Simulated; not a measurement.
**C₆H₁₄AlCl: a spread of methods and bases**

How do the results and run time of C₆H₁₄AlCl respond when the settings are drawn wide?

Method: the settings change from run to run; program: unnamed code, Gaussian basis.

**1. The molecule**

An earlier PBE0-D4 in a triple-zeta def2 set relaxation fixed the geometry.

SMILES `C[CH](C)[Al]([Cl])[CH](C)C`, 22 atoms, charge 0, spin multiplicity 1.

Atoms are counted from 1 here; the program's logs count them from 0.

Bond lengths: C1–C2 1.526 Å, C1–H9 1.094 Å, C1–H10 1.092 Å, C1–H11 1.097 Å, C2–C3 1.532 Å, C2–Al4 1.965 Å, C2–H12 1.102 Å, C3–H13 1.096 Å, C3–H14 1.095 Å, C3–H15 1.094 Å, Al4–Cl5 2.117 Å, Al4–C6 1.965 Å, C6–C7 1.526 Å, C6–C8 1.532 Å, C6–H16 1.102 Å, C7–H17 1.094 Å, C7–H18 1.092 Å, C7–H19 1.097 Å and more. Angles: C2–C1–H9 111.4°, C2–C1–H10 112.3°, C2–C1–H11 111.2°, H9–C1–H10 106.9°, H9–C1–H11 107.1°, H10–C1–H11 107.7°, C1–C2–C3 111.4°, C1–C2–Al4 114.6°, C1–C2–H12 108.0°, C3–C2–Al4 110.6°, C3–C2–H12 107.2°, Al4–C2–H12 104.6°, C2–C3–H13 111.1°, C2–C3–H14 111.5°, C2–C3–H15 112.7°, H13–C3–H14 106.7°, H13–C3–H15 107.2°, H14–C3–H15 107.3° and more.

Coordinates:

```mol
C6H14AlCl
  3D, bonds by distance, orders not assigned

 22 21  0  0  0  0  0  0  0  0999 V2000
   -1.1995   -2.5945    1.1347 C   0  0
   -1.0019   -1.4009    0.2054 C   0  0
   -2.2737   -0.5529    0.1075 C   0  0
    0.5492   -0.2751    0.6385 Al  0  0
    1.8706   -0.9271    2.1579 Cl  0  0
    0.9361    1.4253   -0.2670 C   0  0
    2.2713    2.0578    0.1137 C   0  0
    0.8042    1.2708   -1.7851 C   0  0
   -1.4082   -2.2730    2.1596 H   0  0
   -0.3165   -3.2363    1.1776 H   0  0
   -2.0461   -3.2121    0.8113 H   0  0
   -0.7904   -1.7878   -0.8040 H   0  0
   -3.1229   -1.1525   -0.2410 H   0  0
   -2.5581   -0.1415    1.0818 H   0  0
   -2.1668    0.2894   -0.5825 H   0  0
    0.1330    2.1036    0.0620 H   0  0
    3.1128    1.4249   -0.1841 H   0  0
    2.3612    2.2184    1.1905 H   0  0
    2.4054    3.0272   -0.3811 H   0  0
    0.9105    2.2374   -2.2917 H   0  0
    1.5822    0.6157   -2.1913 H   0  0
   -0.1617    0.8527   -2.0840 H   0  0
  1  2  8  0
  2  3  8  0
  2  4  8  0
  4  5  8  0
  4  6  8  0
  6  7  8  0
  6  8  8  0
  1  9  8  0
  1 10  8  0
  1 11  8  0
  2 12  8  0
  3 13  8  0
  3 14  8  0
  3 15  8  0
  6 16  8  0
  7 17  8  0
  7 18  8  0
  7 19  8  0
  8 20  8  0
  8 21  8  0
  8 22  8  0
M  END
```

**2. SPW92/6-31G***

This run has the search for lower states set to light.

Input file in.yaml:

```yaml
crystal:
  periodic: [false, false, false]
  atoms:
    - {symbol: C, position_ang: [-1.199519, -2.594534, 1.134739]}
    - {symbol: C, position_ang: [-1.001911, -1.400877, 0.205379]}
    - {symbol: C, position_ang: [-2.273716, -0.552900, 0.107528]}
    - {symbol: Al, position_ang: [0.549163, -0.275059, 0.638462]}
    - {symbol: Cl, position_ang: [1.870589, -0.927060, 2.157867]}
    - {symbol: C, position_ang: [0.936137, 1.425348, -0.266964]}
    - {symbol: C, position_ang: [2.271328, 2.057797, 0.113726]}
    - {symbol: C, position_ang: [0.804226, 1.270804, -1.785117]}
    - {symbol: H, position_ang: [-1.408236, -2.273033, 2.159621]}
    - {symbol: H, position_ang: [-0.316484, -3.236263, 1.177595]}
    - {symbol: H, position_ang: [-2.046121, -3.212053, 0.811259]}
    - {symbol: H, position_ang: [-0.790388, -1.787754, -0.804028]}
    - {symbol: H, position_ang: [-3.122901, -1.152489, -0.241018]}
    - {symbol: H, position_ang: [-2.558071, -0.141479, 1.081808]}
    - {symbol: H, position_ang: [-2.166793, 0.289420, -0.582530]}
    - {symbol: H, position_ang: [0.133010, 2.103646, 0.061995]}
    - {symbol: H, position_ang: [3.112766, 1.424869, -0.184065]}
    - {symbol: H, position_ang: [2.361194, 2.218363, 1.190544]}
    - {symbol: H, position_ang: [2.405437, 3.027231, -0.381143]}
    - {symbol: H, position_ang: [0.910456, 2.237368, -2.291655]}
    - {symbol: H, position_ang: [1.582213, 0.615745, -2.191293]}
    - {symbol: H, position_ang: [-0.161676, 0.852708, -2.084016]}
basis:
  gaussian: {orbitals: "6-31G*"}
hamiltonian: {xc: {name: SPW92}}
scf: {lower_state_search: light}
output: {forces: true}
```

Launch:

```
dft run in.yaml --threads 4 --pin off --events-out ev --progress --plain --max-ram 66560MiB --backend cpu
```

Output:

```text
Functional definition: SPW92
  name "SPW92"
  cite "Dirac, Proc. Camb. Phil. Soc. 26, 376 (1930) doi:10.1017/S0305004100016108"
  cite "Slater, Phys. Rev. 81, 385 (1951) doi:10.1103/PhysRev.81.385"
  cite "Perdew & Wang, Phys. Rev. B 45, 13244 (1992) doi:10.1103/PhysRevB.45.13244"
  exchange = slater_x
  correlation = pw_c
2053 factors; their error is unknown
mean field evaluation 1: about -25417.1849 eV, gradient 9.7e1 eV
mean field evaluation 2: about -25365.7684 eV, gradient 1.6e2 eV
mean field evaluation 4: about -25440.2154 eV, gradient 1.2e1 eV
mean field evaluation 8: about -25440.5592 eV, gradient 1.3e-1 eV
mean field evaluation 16: about -25440.4367 eV, gradient 5.0e-4 eV
mean field -25440.43670182 eV, -934.9188046446 hartree, gradient 3.6e-5 eV, S^2 0.000000; 0 other end points of the search recorded, 0 dependent functions left out
the calculation of the forces begins
reference -25440.43674002 eV, -934.9188060484 hartree; 40, 40 occupied and 116, 116 virtual orbitals, 2053 factors
Total energy: -25440.43674002 eV, -934.9188060484 hartree
Atom 0 at    -1.199519    -2.594534     1.134739 Å, force     0.119242     0.500319    -0.351546 eV/Å
Atom 1 at    -1.001911    -1.400877     0.205379 Å, force    -0.211985     0.025066     0.414539 eV/Å
Atom 2 at    -2.273716    -0.552900     0.107528 Å, force     0.570006    -0.281413     0.071019 eV/Å
Atom 3 at     0.549163    -0.275059     0.638462 Å, force    -0.149136     0.073828    -0.171479 eV/Å
Atom 4 at     1.870589    -0.927060     2.157867 Å, force     0.073880    -0.036589     0.085033 eV/Å
Atom 5 at     0.936137     1.425348    -0.266964 Å, force     0.409349    -0.121874    -0.187133 eV/Å
Atom 6 at     2.271328     2.057797     0.113726 Å, force    -0.534114    -0.296326    -0.126300 eV/Å
Atom 7 at     0.804226     1.270804    -1.785117 Å, force     0.045678    -0.022480     0.637233 eV/Å
Atom 8 at    -1.408236    -2.273033     2.159621 Å, force    -0.087357     0.130348     0.403274 eV/Å
Atom 9 at    -0.316484    -3.236263     1.177595 Å, force     0.359010    -0.260137     0.026757 eV/Å
Atom 10 at    -2.046121    -3.212053     0.811259 Å, force    -0.347592    -0.235946    -0.129857 eV/Å
Atom 11 at    -0.790388    -1.787754    -0.804028 Å, force     0.093855    -0.126689    -0.378640 eV/Å
Atom 12 at    -3.122901    -1.152489    -0.241018 Å, force    -0.336263    -0.255301    -0.132792 eV/Å
Atom 13 at    -2.558071    -0.141479     1.081808 Å, force    -0.117244     0.148941     0.381995 eV/Å
Atom 14 at    -2.166793     0.289420    -0.582530 Å, force     0.050545     0.360260    -0.298762 eV/Å
Atom 15 at     0.133010     2.103646     0.061995 Å, force    -0.311607     0.233761     0.128391 eV/Å
Atom 16 at     3.112766     1.424869    -0.184065 Å, force     0.331049    -0.250263    -0.123461 eV/Å
Atom 17 at     2.361194     2.218363     1.190544 Å, force     0.044386     0.060661     0.437903 eV/Å
Atom 18 at     2.405437     3.027231    -0.381143 Å, force     0.051064     0.382626    -0.211122 eV/Å
Atom 19 at     0.910456     2.237368    -2.291655 Å, force     0.053470     0.394931    -0.192569 eV/Å
Atom 20 at     1.582213     0.615745    -2.191293 Å, force     0.311143    -0.244568    -0.158948 eV/Å
Atom 21 at    -0.161676     0.852708    -2.084016 Å, force    -0.417380    -0.179154    -0.123534 eV/Å
Dipole moment:    -0.304648     0.150282    -0.350307 e Å
```

Wall time 1.5 s (4 threads of AMD EPYC 7R13, shared host); peak memory 1.1 GiB.

Largest force 0.640 eV/Å, dipole 2.34 D.

**3. rPW86-PBE/ANO-RCC-VTZP**

Options: a point charge of 1.00 e beside it, D4 dispersion, relativity set to none.

Edit in.yaml of step 2 so:

```diff
@@ -26,5 +26,4 @@
 basis:
-  gaussian: {orbitals: "6-31G*"}
-hamiltonian: {xc: {name: SPW92}}
-scf: {lower_state_search: light}
+  gaussian: {orbitals: ANO-RCC-VTZP, point_charges: [{charge: 1.00, position_ang: [7.527, 0.996, -0.534]}]}
+hamiltonian: {xc: {name: rPW86-PBE}, dispersion: d4, pseudopotentials: {relativity: none}}
 output: {forces: true}
```

Launch:

```
dft run in.yaml --threads 4 --pin off --events-out ev --progress --plain --max-ram 66560MiB --backend cuda --devices 0, --max-vram 37GiB
```

Output:

```text
Functional definition: rPW86-PBE
  name "rPW86-PBE"
  cite "Murray, Lee & Langreth, J. Chem. Theory Comput. 5, 2754 (2009) doi:10.1021/ct900365q"
  cite "Perdew, Burke & Ernzerhof, Phys. Rev. Lett. 77, 3865 (1996) doi:10.1103/PhysRevLett.77.3865"
  parent pbe
  exchange = rpw86_x
  correlation = pbe_c
2784 factors; their error is unknown
mean field evaluation 1: about -25562.5499 eV, gradient 1.2e2 eV
mean field evaluation 2: about -25405.6055 eV, gradient 2.4e2 eV
mean field evaluation 4: about -25595.2227 eV, gradient 2.6e1 eV
mean field evaluation 8: about -25596.8526 eV, gradient 2.6e-1 eV
mean field evaluation 16: about -25596.7880 eV, gradient 4.5e-3 eV
mean field -25596.78797351 eV, -940.6646079005 hartree, gradient 4.2e-5 eV, S^2 0.000000; 0 other end points of the search recorded, 0 dependent functions left out
the calculation of the forces begins
reference -25596.78818901 eV, -940.6646158198 hartree; 40, 40 occupied and 404, 404 virtual orbitals, 2784 factors
WARN: the results are in doubt because the basis set is contracted for relativity, which is off
Total energy: -25597.40020476 eV, -940.6871069840 hartree
Atom 0 at    -1.199519    -2.594534     1.134739 Å, force     0.009396    -0.210324     0.174731 eV/Å
Atom 1 at    -1.001911    -1.400877     0.205379 Å, force     0.172070    -0.016827    -0.168823 eV/Å
Atom 2 at    -2.273716    -0.552900     0.107528 Å, force    -0.207408     0.197525    -0.015008 eV/Å
Atom 3 at     0.549163    -0.275059     0.638462 Å, force    -0.356637    -0.071613    -0.089946 eV/Å
Atom 4 at     1.870589    -0.927060     2.157867 Å, force     0.364837    -0.084371     0.255093 eV/Å
Atom 5 at     0.936137     1.425348    -0.266964 Å, force    -0.081143     0.023396     0.106842 eV/Å
Atom 6 at     2.271328     2.057797     0.113726 Å, force     0.094692     0.234753     0.121247 eV/Å
Atom 7 at     0.804226     1.270804    -1.785117 Å, force    -0.051195     0.000126    -0.224226 eV/Å
Atom 8 at    -1.408236    -2.273033     2.159621 Å, force    -0.029408     0.014643     0.088376 eV/Å
Atom 9 at    -0.316484    -3.236263     1.177595 Å, force     0.064620    -0.083534     0.009644 eV/Å
Atom 10 at    -2.046121    -3.212053     0.811259 Å, force    -0.053764    -0.046638    -0.020197 eV/Å
Atom 11 at    -0.790388    -1.787754    -0.804028 Å, force     0.023054    -0.036654    -0.093909 eV/Å
Atom 12 at    -3.122901    -1.152489    -0.241018 Å, force    -0.057435    -0.039687    -0.031439 eV/Å
Atom 13 at    -2.558071    -0.141479     1.081808 Å, force    -0.033063     0.035760     0.072450 eV/Å
Atom 14 at    -2.166793     0.289420    -0.582530 Å, force    -0.021776     0.081169    -0.070133 eV/Å
Atom 15 at     0.133010     2.103646     0.061995 Å, force    -0.017815     0.042132     0.042515 eV/Å
Atom 16 at     3.112766     1.424869    -0.184065 Å, force     0.151753    -0.161030    -0.073635 eV/Å
Atom 17 at     2.361194     2.218363     1.190544 Å, force     0.020023     0.026940     0.100258 eV/Å
Atom 18 at     2.405437     3.027231    -0.381143 Å, force     0.039059     0.126894    -0.049012 eV/Å
Atom 19 at     0.910456     2.237368    -2.291655 Å, force    -0.009983     0.089178    -0.068487 eV/Å
Atom 20 at     1.582213     0.615745    -2.191293 Å, force     0.070420    -0.096920    -0.062926 eV/Å
Atom 21 at    -0.161676     0.852708    -2.084016 Å, force    -0.047775    -0.023152    -0.031469 eV/Å
Dipole moment:    -0.598596     0.071836    -0.282122 e Å
In doubt: the basis set is contracted for relativity, which is off
```

Run time: 7.5 s. Hardware: 1 × H100 (card shared with other runs) with 4 threads of AMD EPYC 7R13, shared host; peak host memory 1.3 GiB.

Largest force 0.453 eV/Å, dipole 3.20 D. The log holds a warning on this run.

**4. wB97X-V/aug-pcseg-2**

This run has density fitting with cc-pVTZ-jkfit.

Edit in.yaml of step 3 so:

```diff
@@ -26,4 +26,4 @@
 basis:
-  gaussian: {orbitals: ANO-RCC-VTZP, point_charges: [{charge: 1.00, position_ang: [7.527, 0.996, -0.534]}]}
-hamiltonian: {xc: {name: rPW86-PBE}, dispersion: d4, pseudopotentials: {relativity: none}}
+  gaussian: {orbitals: aug-pcseg-2, fitting: {mean_field: cc-pVTZ-jkfit}}
+hamiltonian: {xc: {name: wB97X-V}}
 output: {forces: true}
```

Same command.

Output:

```text
Functional definition: wB97X-V
  name "wB97X-V"
  cite "Mardirossian & Head-Gordon, Phys. Chem. Chem. Phys. 16, 9904 (2014) doi:10.1039/C3CP54374A"
  cite "Becke, J. Chem. Phys. 107, 8554 (1997) doi:10.1063/1.475007"
  cite "Vydrov & Van Voorhis, J. Chem. Phys. 133, 244103 (2010) doi:10.1063/1.3521275"
  parameter omega = 0.3/bohr
  parameter cx = 0.167
  parameter cx1 = 0.603
  parameter cx2 = 1.194
  parameter css0 = 0.556
  parameter css1 = -0.257
  parameter cos0 = 1.219
  parameter cos1 = -1.850
  parameter b = 6.0
  parameter c = 0.01
  exchange = spin_sum(e_x_unif_sr(omega)*poly(b97_u_x, 1 - cx, cx1, cx2)) + cx*exact_x_sr(omega) + exact_x_lr(omega)
  correlation = spin_sum(e_c_pw_same_spin*poly(b97_u_same, css0, css1))
      + integral(e_c_pw_opposite_spin*poly(b97_u_opposite, cos0, cos1)) + vv10(b, c)
1136 factors; integrals over basis functions are off by at most 9.4e-1 eV
1136 factors; integrals over basis functions are off by at most 1.4e-2 eV
mean field evaluation 1: about -25559.0544 eV, gradient 7.2e1 eV
mean field evaluation 2: about -25564.1279 eV, gradient 5.5e1 eV
mean field evaluation 4: about -25571.2203 eV, gradient 1.9e0 eV
mean field evaluation 8: about -25571.2432 eV, gradient 3.2e-2 eV
mean field evaluation 16: about -25571.2432 eV, gradient 3.0e-5 eV
mean field -25571.24323586 eV, -939.7258561066 hartree, gradient 3.0e-5 eV, S^2 0.000000; 0 other end points of the search recorded, 0 dependent functions left out
the calculation of the forces begins
reference -25571.24323124 eV, -939.7258559368 hartree; 40, 40 occupied and 658, 658 virtual orbitals, 1136 factors
Total energy: -25571.24323124 eV, -939.7258559368 hartree
Atom 0 at    -1.199519    -2.594534     1.134739 Å, force    -0.055161    -0.166074     0.107179 eV/Å
Atom 1 at    -1.001911    -1.400877     0.205379 Å, force     0.252114     0.098544    -0.107854 eV/Å
Atom 2 at    -2.273716    -0.552900     0.107528 Å, force    -0.189312     0.069775    -0.021730 eV/Å
Atom 3 at     0.549163    -0.275059     0.638462 Å, force     0.024246    -0.011712     0.027944 eV/Å
Atom 4 at     1.870589    -0.927060     2.157867 Å, force    -0.013132     0.006249    -0.014989 eV/Å
Atom 5 at     0.936137     1.425348    -0.266964 Å, force    -0.189833    -0.129006     0.179823 eV/Å
Atom 6 at     2.271328     2.057797     0.113726 Å, force     0.171629     0.107935     0.026843 eV/Å
Atom 7 at     0.804226     1.270804    -1.785117 Å, force    -0.004247     0.026126    -0.201601 eV/Å
Atom 8 at    -1.408236    -2.273033     2.159621 Å, force    -0.004491     0.012428     0.023493 eV/Å
Atom 9 at    -0.316484    -3.236263     1.177595 Å, force     0.017041    -0.011821    -0.001327 eV/Å
Atom 10 at    -2.046121    -3.212053     0.811259 Å, force    -0.002502    -0.003394    -0.000800 eV/Å
Atom 11 at    -0.790388    -1.787754    -0.804028 Å, force    -0.015677    -0.019587    -0.021502 eV/Å
Atom 12 at    -3.122901    -1.152489    -0.241018 Å, force    -0.002539    -0.000007    -0.000592 eV/Å
Atom 13 at    -2.558071    -0.141479     1.081808 Å, force    -0.001829     0.008701     0.025332 eV/Å
Atom 14 at    -2.166793     0.289420    -0.582530 Å, force     0.007852     0.020097    -0.015875 eV/Å
Atom 15 at     0.133010     2.103646     0.061995 Å, force    -0.008305     0.031259    -0.005922 eV/Å
Atom 16 at     3.112766     1.424869    -0.184065 Å, force     0.017567    -0.018788    -0.008697 eV/Å
Atom 17 at     2.361194     2.218363     1.190544 Å, force    -0.000667     0.003737     0.020583 eV/Å
Atom 18 at     2.405437     3.027231    -0.381143 Å, force     0.001223     0.004237    -0.000997 eV/Å
Atom 19 at     0.910456     2.237368    -2.291655 Å, force    -0.000122     0.001249    -0.002366 eV/Å
Atom 20 at     1.582213     0.615745    -2.191293 Å, force     0.019840    -0.017547    -0.004684 eV/Å
Atom 21 at    -0.161676     0.852708    -2.084016 Å, force    -0.023697    -0.012401    -0.002260 eV/Å
Dipole moment:    -0.274081     0.135187    -0.315162 e Å
```

Wall time 8 s (1 × H100 (card shared with other runs) with 4 threads of AMD EPYC 7R13, shared host); peak host memory 1.4 GiB.

Largest force 0.292 eV/Å, dipole 2.11 D.

**5. HSE06/6-31G***

This run has a grid of angular degree 23, D3(BJ) with three-body dispersion.

Edit in.yaml of step 4 so:

```diff
@@ -26,4 +26,4 @@
 basis:
-  gaussian: {orbitals: aug-pcseg-2, fitting: {mean_field: cc-pVTZ-jkfit}}
-hamiltonian: {xc: {name: wB97X-V}}
+  gaussian: {orbitals: "6-31G*", final_grid: {core_spheres: 8, valence_spheres: 7, degree: 23}}
+hamiltonian: {xc: {name: HSE06}, dispersion: d3bjatm}
 output: {forces: true}
```

Launch:

```
dft run in.yaml --threads 4 --pin off --events-out ev --progress --plain --max-ram 66560MiB --backend cpu
```

Output:

```text
Functional definition: HSE06
  name "HSE06"
  cite "Heyd, Scuseria & Ernzerhof, J. Chem. Phys. 118, 8207 (2003) doi:10.1063/1.1564060"
  cite "Krukau, Vydrov, Izmaylov & Scuseria, J. Chem. Phys. 125, 224106 (2006) doi:10.1063/1.2404663"
  cite "Heyd & Scuseria, J. Chem. Phys. 120, 7274 (2004) doi:10.1063/1.1668634"
  cite "Ernzerhof & Perdew, J. Chem. Phys. 109, 3313 (1998) doi:10.1063/1.476928"
  cite "Perdew, Burke & Ernzerhof, Phys. Rev. Lett. 77, 3865 (1996) doi:10.1103/PhysRevLett.77.3865"
  parent pbe
  parameter a = 0.25
  parameter omega = 0.11/bohr
  # The whole range is PBE's own exchange, as in plane waves. The composition of these papers is wPBEh.
  exchange = pbe_x - a*pbe_x_sr(omega) + a*exact_x_sr(omega)
  correlation = pbe_c
1641 factors; integrals over basis functions are off by at most 7.1e-4 eV
181 factors; integrals over basis functions are off by at most 2.0e-7 eV
mean field evaluation 1: about -25541.5102 eV, gradient 7.5e1 eV
mean field evaluation 2: about -25532.8964 eV, gradient 9.3e1 eV
mean field evaluation 4: about -25555.0960 eV, gradient 3.2e0 eV
mean field evaluation 8: about -25555.5869 eV, gradient 2.5e-1 eV
mean field evaluation 16: about -25555.5871 eV, gradient 1.0e-4 eV
mean field -25555.58712747 eV, -939.1505047354 hartree, gradient 1.5e-5 eV, S^2 0.000000; 0 other end points of the search recorded, 0 dependent functions left out
the calculation of the forces begins
reference -25555.58715927 eV, -939.1505059039 hartree; 40, 40 occupied and 116, 116 virtual orbitals, 1641 factors
Total energy: -25555.99386841 eV, -939.1654521892 hartree
Atom 0 at    -1.199519    -2.594534     1.134739 Å, force     0.000526    -0.005151     0.012516 eV/Å
Atom 1 at    -1.001911    -1.400877     0.205379 Å, force     0.011603    -0.026345    -0.008558 eV/Å
Atom 2 at    -2.273716    -0.552900     0.107528 Å, force     0.027901     0.003393     0.011172 eV/Å
Atom 3 at     0.549163    -0.275059     0.638462 Å, force    -0.070634     0.035095    -0.081195 eV/Å
Atom 4 at     1.870589    -0.927060     2.157867 Å, force     0.130512    -0.064603     0.150157 eV/Å
Atom 5 at     0.936137     1.425348    -0.266964 Å, force     0.000344     0.020769     0.022615 eV/Å
Atom 6 at     2.271328     2.057797     0.113726 Å, force     0.012628    -0.002105     0.002534 eV/Å
Atom 7 at     0.804226     1.270804    -1.785117 Å, force     0.002710    -0.018122     0.023716 eV/Å
Atom 8 at    -1.408236    -2.273033     2.159621 Å, force    -0.027083     0.027300     0.092259 eV/Å
Atom 9 at    -0.316484    -3.236263     1.177595 Å, force     0.084055    -0.062912    -0.000644 eV/Å
Atom 10 at    -2.046121    -3.212053     0.811259 Å, force    -0.078117    -0.066249    -0.024988 eV/Å
Atom 11 at    -0.790388    -1.787754    -0.804028 Å, force     0.004809    -0.041860    -0.088286 eV/Å
Atom 12 at    -3.122901    -1.152489    -0.241018 Å, force    -0.095304    -0.047257    -0.033996 eV/Å
Atom 13 at    -2.558071    -0.141479     1.081808 Å, force    -0.033667     0.034406     0.090596 eV/Å
Atom 14 at    -2.166793     0.289420    -0.582530 Å, force     0.006387     0.083296    -0.074555 eV/Å
Atom 15 at     0.133010     2.103646     0.061995 Å, force    -0.064184     0.070908     0.020212 eV/Å
Atom 16 at     3.112766     1.424869    -0.184065 Å, force     0.078570    -0.052480    -0.033434 eV/Å
Atom 17 at     2.361194     2.218363     1.190544 Å, force     0.004708     0.019000     0.103262 eV/Å
Atom 18 at     2.405437     3.027231    -0.381143 Å, force     0.020358     0.095013    -0.041608 eV/Å
Atom 19 at     0.910456     2.237368    -2.291655 Å, force     0.008632     0.089986    -0.065654 eV/Å
Atom 20 at     1.582213     0.615745    -2.191293 Å, force     0.075492    -0.055006    -0.042590 eV/Å
Atom 21 at    -0.161676     0.852708    -2.084016 Å, force    -0.100247    -0.037077    -0.033531 eV/Å
Dipole moment:    -0.309492     0.152664    -0.355878 e Å
```

Run time: 3 s. Hardware: 4 threads of AMD EPYC 7R13, shared host; peak memory 1.1 GiB.

Largest force 0.209 eV/Å, dipole 2.38 D.

(Part 1 of 2 ends here.)
